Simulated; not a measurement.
**In₂O₃ with one F guest: a line through a two-coordinate scan**

Aim: follow the energy of In₂O₃ with one F guest (11 atoms in the cell, cell charge −1) along one coordinate, place of F11 along a2, with the other held at place of F11 along a1 = 0.500.

Method: DFT PBE, scalar-relativistic, plane waves, PAW.

4 further runs of the same task are left out: 4 set aside as unsound or not needed.

## (1) The starting structure

Symmetry: R-3c, No. 167, trigonal system. Conventional cell: a = 5.575 Å, b = 5.575 Å, c = 14.754 Å, α = 90.00°, β = 90.00°, γ = 120.00°. Around In (site symmetry 3) lie 6 O at 2.16 to 2.29 Å. O (site symmetry 2) is surrounded by 4 In at 2.16 to 2.29 Å.

Structure file:

```xyz
10
Lattice="2.7876 1.6094 4.9179 -2.7876 1.6094 4.9179 0.0000 -3.2189 4.9179" Properties=species:S:1:pos:R:3 pbc="T T T"
In    0.0000    0.0000    5.2700
In    0.0000    0.0000    2.1068
In    0.0000    0.0000    9.4836
In    0.0000    0.0000   12.6468
O    -1.1345    1.6094    8.6063
O    -0.8266   -1.7872    8.6063
O     1.9610    0.1778    8.6063
O     1.1345   -1.6094    6.1473
O     0.8266    1.7872    6.1473
O    -1.9610   -0.1778    6.1473
```

It is the result of an earlier relaxation at this level (volume 13.24 Å³/atom; gap on the mesh: 0.97 eV).

## (2) Plan of the line

Atoms count from 1 in the order of the input.

A guest moved over a lattice plane through the rigid host; the plane is (1 0 1) of the conventional cell, half-way across the widest gap between atomic layers, origin above In2.

First coordinate, place of F11 along a1: 6 values from 0.000 to 0.833, periodic. Second coordinate, place of F11 along a2: 6 values from 0.000 to 0.833, periodic.

Nothing else is relaxed (host rigid, guest held in the plane). Points are written as (first, second).

The two vectors of the plane (Å): (2.788, -4.828, 0.000); (2.788, -1.609, -4.918).

## (3) Grid point (3/6, 0/6) of the map's two axes

Contents of input.yaml:

```yaml
crystal:
  lattice:
    - [2.7876093839, 1.6094270282, 4.9178681383]
    - [-2.7876093839, 1.6094270282, 4.9178681383]
    - [0.0, -3.2188540563, 4.9178681384]
  atoms:
    - { symbol: In, position: [0.3572008328, 0.3572008328, 0.3572008328] }
    - { symbol: In, position: [0.1427991672, 0.1427991672, 0.1427991672] }
    - { symbol: In, position: [0.6427991672, 0.6427991672, 0.6427991672] }
    - { symbol: In, position: [0.8572008328, 0.8572008328, 0.8572008328] }
    - { symbol: O, position: [0.5465138182, 0.9534861818, 0.25] }
    - { symbol: O, position: [0.25, 0.5465138182, 0.9534861818] }
    - { symbol: O, position: [0.9534861818, 0.25, 0.5465138182] }
    - { symbol: O, position: [0.4534861818, 0.0465138182, 0.75] }
    - { symbol: O, position: [0.75, 0.4534861818, 0.0465138182] }
    - { symbol: O, position: [0.0465138182, 0.75, 0.4534861818] }
    - { symbol: F, position: [0.1964079512, -0.3762261266, 0.6237738734] }
total_charge: -1
basis:
  ecutwfc: 420
kpoints:
  mp_grid: { grid: [6, 6, 6] }
hamiltonian:
  xc: pbe
  pseudopotentials: { kind: paw, paw: { folder: soft_1 } }
scf:
  occupations: { method: gaussian, width: 0.05 }
output:
  forces: true
  stress: true
  eigenvalues: true
  write_density: true
  write_potential: true
  elf: true
  volumetric_format: npy
```

The run is started by

```sh
$ dft run input.yaml --threads 4 --pin off --max-ram 8192MiB --backend cpu --events-out ev --progress --plain --runs-dir out
```

Standard output, cut to the lines that bear on the results:

```text
Warning: RAYON_NUM_THREADS=4 ignored (pool sized by the plan → 4); use --threads N
[...]
Pseudopotentials: kind: paw
Pseudopotential: In, paw, valence charge 13, recommended cutoff 420 eV (normal), <dir>
Pseudopotential: O, paw, valence charge 6, recommended cutoff 420 eV (normal), <dir>
Pseudopotential: F, paw, valence charge 7, recommended cutoff 420 eV (normal), <dir>
Functional definition: PBE
[...]
Crystal: 11 atoms, lattice volume = 132.383 Å³
Basis set: ecut = 420 eV, 2615 PW (Γ), exchange–correlation on 80×80×80 points (8 copies of the dense FFT grid, shifted against one another)
Bands: 59, of which v1, the nominal top of the filled ones, is band 48 counted from 1 (47 counted from 0)
Symmetry: 1 space group operations
Space group: P1 (ITA 1), of the structure as read, at distance tolerance 5.1e-5 Å
k-points: 112 of 216 (time reversal used)
[...]
SCF iter   1: F=—  HF=-26596.707766 eV  |F-HF|=—  |Δ(HF+E_count)|=         —  Δρ=1.98e-1  dr2=6.89e1  ethr=3.10e-3  ⟨swp⟩=6.1  Hψ=25339  notcnv=0  defer=22
[...]
SCF iter  12: F=-26582.805447 eV  HF=-26582.805447 eV  |F-HF|=1.27e-8  |Δ(HF+E_count)|=   7.54e-9  Δρ=4.74e-6  dr2=5.68e-8  ethr=1.04e-10  ⟨swp⟩=16.6  Hψ=51020  notcnv=0
[...]
SCF converged after 12 iterations
Free energy (F): -26582.805447 eV
[...]
E sigma→0 (E₀):  -26582.804185 eV
Entropy (-TS):   -0.002523 eV (-0.229 meV/atom)
Fermi energy:    13.421512 eV
[...]
--- Forces (eV/Å), atoms counted from 1 ---
  atom   1  In     2.04715561     0.74625988    -1.96917304
  atom   2  In    -0.54484539     0.99541683     0.16576751
  atom   3  In    -0.38337470    -0.54788118    -0.58392799
  atom   4  In    -4.56799867    -3.25095500     2.69469722
  atom   5  O     -0.14989713     0.04949624    -0.24229176
  atom   6  O      1.04053065    -2.40531779     3.31671948
  atom   7  O      0.28674827    -0.17631543    -0.13820106
  atom   8  O      0.24780490     0.21631427     0.00015327
[...]
--- Stress (GPa, compression-positive) ---
       30.816232      -2.517750       5.880198
       -2.517748      24.192844     -14.477008
        5.880198     -14.477007      34.663534
  P = ⅓ Tr σ = 29.8909 GPa (298.909 kbar)
--- Band table (eV; the first three rows and the last of 112) ---
[...]
```

Run time: 33 s. Hardware: 4 threads of Intel Xeon Platinum 8175M at 2.50GHz (Skylake/Cascade Lake), shared host; peak memory 0.95 GiB.

Density in a lattice plane of the grid's cell (edges 5.88 and 5.88 Å, at 0.624 of the third edge), which holds In and F.

Ten even steps from '0' (0.04 e/Å³) to '9' (12.73 e/Å³):
```
000123210000000000000000
000013321000000000000000
000001111000000000000000
000000000000011000000000
001110000000123320000000
002442100000135653100000
001598410000025775200000
001269720000002565310000
011124420000000233310000
011101110000000001100000
001100000000000000000000
000000000000000000000000
000000000000000000000000
000000000000000000000000
000000000000000000000000
000000000000000000000000
000000000000000000000000
000000000000000000000000
000000000000000000000000
000122100000000000000000
```
Columns run along the first of these edges and rows up along the second, over one cell in 24 and 20 even steps from the bottom left corner. Atoms in the plane (fractional): In at (0.64, 0.64), F at (0.20, 0.62).

ELF in the same plane.

Ten even steps from '0' (0.00) to '9' (0.83):
```
137998898421113578752111
113899899631111256753111
111368999731122123443111
123213799632222221122100
168863235422210112111000
159998621112210001221100
237877873111210000121123
744776898301221000022136
986567999610122210122137
999745799720012222222125
699973245420001122222113
368985210000000111111111
124554210000000011111110
001122111000000000000000
000111111110000000000000
011111111111122110000000
123332111111234432111001
256775321111246764211111
268998752111246887521111
158999985210125788642111
```
Columns run along the first of these edges and rows up along the second, over one cell in 24 and 20 even steps from the bottom left corner. Atoms in the plane (fractional): In at (0.64, 0.64), F at (0.20, 0.62).

Both are smooth fields of the valence electrons: close to the nuclei they are not physical.

The highest ELF values outside the cores: 0.88 beside O, off the lines to its neighbours, 0.6 Å from O; 0.85 beside F, off the lines to its neighbours, 0.5 Å from F; 0.84 in the shell around O, 0.6 Å from O.

## (4) Variant: ecutwfc 44.1 Ry, mixing.algorithm msr1, mixing.beta 0.2, mixing.ndim 8

Edit input.yaml of step 3 so:

```diff
@@ -19,3 +19,3 @@
 basis:
-  ecutwfc: 420
+  ecutwfc: "44.1 Ry"
 kpoints:
@@ -27,9 +27,6 @@
   occupations: { method: gaussian, width: 0.05 }
+  mixing: { algorithm: msr1, beta: 0.2, ndim: 8 }
 output:
   forces: true
+  eigenvalues: true
   stress: true
-  eigenvalues: true
-  write_density: true
-  write_potential: true
-  elf: true
-  volumetric_format: npy
```

The run is started by

```sh
$ dft run input.yaml --threads 4 --pin off --max-ram 8192MiB --backend cpu --events-out ev --progress --plain --runs-dir out
```

Standard output, cut to the lines that bear on the results:

```text
Warning: RAYON_NUM_THREADS=4 ignored (pool sized by the plan → 4); use --threads N
[...]
[... 5 set-up lines as earlier in the session ...]
[...]
Crystal: 11 atoms, lattice volume = 132.383 Å³
Basis set: ecut = 600.0110667240353 eV, 4429 PW (Γ), exchange–correlation on 96×96×96 points (8 copies of the dense FFT grid, shifted against one another)
Bands: 59, of which v1, the nominal top of the filled ones, is band 48 counted from 1 (47 counted from 0)
[... 2 set-up lines as earlier in the session ...]
k-points: 112 of 216 (time reversal used)
[...]
SCF converged after 16 iterations
Free energy (F): -26582.839502 eV
[...]
E sigma→0 (E₀):  -26582.838241 eV
Entropy (-TS):   -0.002524 eV (-0.229 meV/atom)
Fermi energy:    13.421416 eV
[...]
--- Forces (eV/Å), atoms counted from 1 ---
  atom   1  In     2.04659648     0.74597358    -1.96911163
  atom   2  In    -0.54480267     0.99516874     0.16652881
  atom   3  In    -0.38325607    -0.54786439    -0.58309659
  atom   4  In    -4.56366106    -3.24831656     2.69200221
  atom   5  O     -0.15034371     0.04924799    -0.24256695
  atom   6  O      1.04061070    -2.40571093     3.31671234
  atom   7  O      0.28684652    -0.17574004    -0.13811179
  atom   8  O      0.24800668     0.21641051     0.00016750
[...]
--- Stress (GPa, compression-positive) ---
       30.801372      -2.517485       5.875583
       -2.517484      24.186950     -14.468583
        5.875582     -14.468582      34.647632
  P = ⅓ Tr σ = 29.8787 GPa (298.787 kbar)
--- Band table (eV; the first three rows and the last of 112) ---
[...]
```

Wall time 51 s (4 threads of Intel Xeon Platinum 8175M at 2.50GHz (Skylake/Cascade Lake), shared host); peak memory 1.3 GiB.

| run | ending | energy change | pressure (GPa) | gap (eV) | force (eV/Å) | cycles | time |
| --- | --- | --- | --- | --- | --- | --- | --- |
| step 3 | converged | 0 | 29.9 | 0.00 | 15.46 | 12 | 33 s |
| variant | converged | -3.1 meV/atom | 29.9 | 0.00 | 15.45 | 16 | 51 s |

Changing the cutoff and mixing moves the energy by -3.1 meV/atom. More plane waves (600.011 against 420 eV) lower the energy, so the reference carries about that much basis error.

## (5) Grid point (3/6, 1/6) of the map's two axes

Edit input.yaml of step 3 so:

```diff
@@ -16,3 +16,3 @@
     - { symbol: O, position: [0.0465138182, 0.75, 0.4534861818] }
-    - { symbol: F, position: [0.1964079512, -0.3762261266, 0.6237738734] }
+    - { symbol: F, position: [0.1964079512, -0.5428927933, 0.6237738734] }
 total_charge: -1
```

The run is started by

```sh
$ dft run input.yaml --threads 4 --pin off --max-ram 8192MiB --backend cpu --events-out ev --progress --plain --runs-dir out
```

Standard output, cut to the lines that bear on the results:

```text
[...]
SCF converged after 12 iterations
Free energy (F): -26581.413211 eV
[...]
E sigma→0 (E₀):  -26581.411192 eV
Entropy (-TS):   -0.004038 eV (-0.367 meV/atom)
Fermi energy:    12.573869 eV
[...]
--- Forces (eV/Å), atoms counted from 1 ---
  atom   1  In    12.23937047    14.92683452   -15.78227241
  atom   2  In    -0.17331996    -0.00457275    -0.41520847
  atom   3  In    -0.48397865    -0.27046948     0.10358913
  atom   4  In    -0.81299777    -0.29140894     0.14004205
  atom   5  O     -0.01078257    -0.09306971     0.02888322
  atom   6  O     -0.11421077    -0.29643199     0.48463286
  atom   7  O     -0.23705651    -0.18732658     0.05960077
  atom   8  O      4.29869220    -1.38006207    -0.10874778
[...]
--- Stress (GPa, compression-positive) ---
       51.284903      -3.773349     -12.915283
       -3.773346      33.731863     -19.940835
      -12.915281     -19.940833      25.143940
  P = ⅓ Tr σ = 36.7202 GPa (367.202 kbar)
--- Band table (eV; the first three rows and the last of 112) ---
[...]
```

Run time: 34 s. Hardware: 4 threads of Intel Xeon Platinum 8175M at 2.50GHz (Skylake/Cascade Lake), shared host; peak memory 0.95 GiB.

Density in a lattice plane of the grid's cell (edges 5.88 and 5.88 Å, at 0.453 of the third edge), which holds O and F.

Ten even steps from '0' (0.03 e/Å³) to '9' (13.02 e/Å³):
```
000000122100000000122100
000000011100000000000000
000000000000000000000000
000000000000000000000000
001110000000000000000000
001453100000000000000000
001598410000000000000000
000279730000000000000000
000024531000000000000000
000001110000000000000000
000001110000000000000000
000001222100000000000000
000001244210000000000000
000000134320000000000000
000000012221000000000000
000000000110000000000000
000000000000000112100000
000000000000000134420000
000001110000000024542000
000001221000000002443100
```
Columns run along the first of these edges and rows up along the second, over one cell in 24 and 20 even steps from the bottom left corner. Atoms in the plane (fractional): O at (0.75, 0.05), F at (0.20, 0.62).

ELF in the same plane.

Ten even steps from ' ' (0.02) to '@' (0.83):
```
..  ..::**@@@@@@@@@@%%==..  ..--**@@@@@@@@@@##==
        ::**@@@@@@@@%%++::......::==%%@@@@%%**--
    ....  ..==##%%@@%%++::..........::==**++--..
  --++++--..  ..==****==::....::::::........    
::**@@@@@@##==..  ..::::......::::::::....      
::##@@@@@@@@@@**..      ......::::::::::..      
..++@@@@####@@@@**::        ....::::::......    
  ::##@@%%**%%@@@@++..        ........::::::..  
    ::**%%%%%%@@@@**::        ....::::--------::
::    ..::++**####++::          ..::--==++++++==
--..  ........::::::..            ..::==++****++
--::....::::..  ........            ..::==++++++
::......::::..    ..::::......          ..------
..      ..::::      ..::....::--::..        ....
        ....::::......::..::==****++--..        
    ..::::::....::::::::..::**@@@@@@##++::      
  ..::++****++::..........--##@@@@@@@@%%**--..  
  ..--**%%@@@@%%==::......--##@@%%####@@@@**::..
  ..--**@@@@@@@@@@**--....::++%%@@**==**@@%%++..
..  ::++%%@@@@@@@@%%**::  ..--**@@@@####%%@@##--
```
Columns run along the first of these edges and rows up along the second, over one cell in 24 and 20 even steps from the bottom left corner. Atoms in the plane (fractional): O at (0.75, 0.05), F at (0.20, 0.62).

Both are smooth fields of the valence electrons: close to the nuclei they are not physical.

Maxima of ELF outside the ion cores: 0.86 beside O, off the lines to its neighbours, 0.6 Å from O; 0.84 in the shell around O, 0.6 Å from O; 0.83 beside F, off the lines to its neighbours, 0.6 Å from F.

(Part 1 of 2 ends here.)
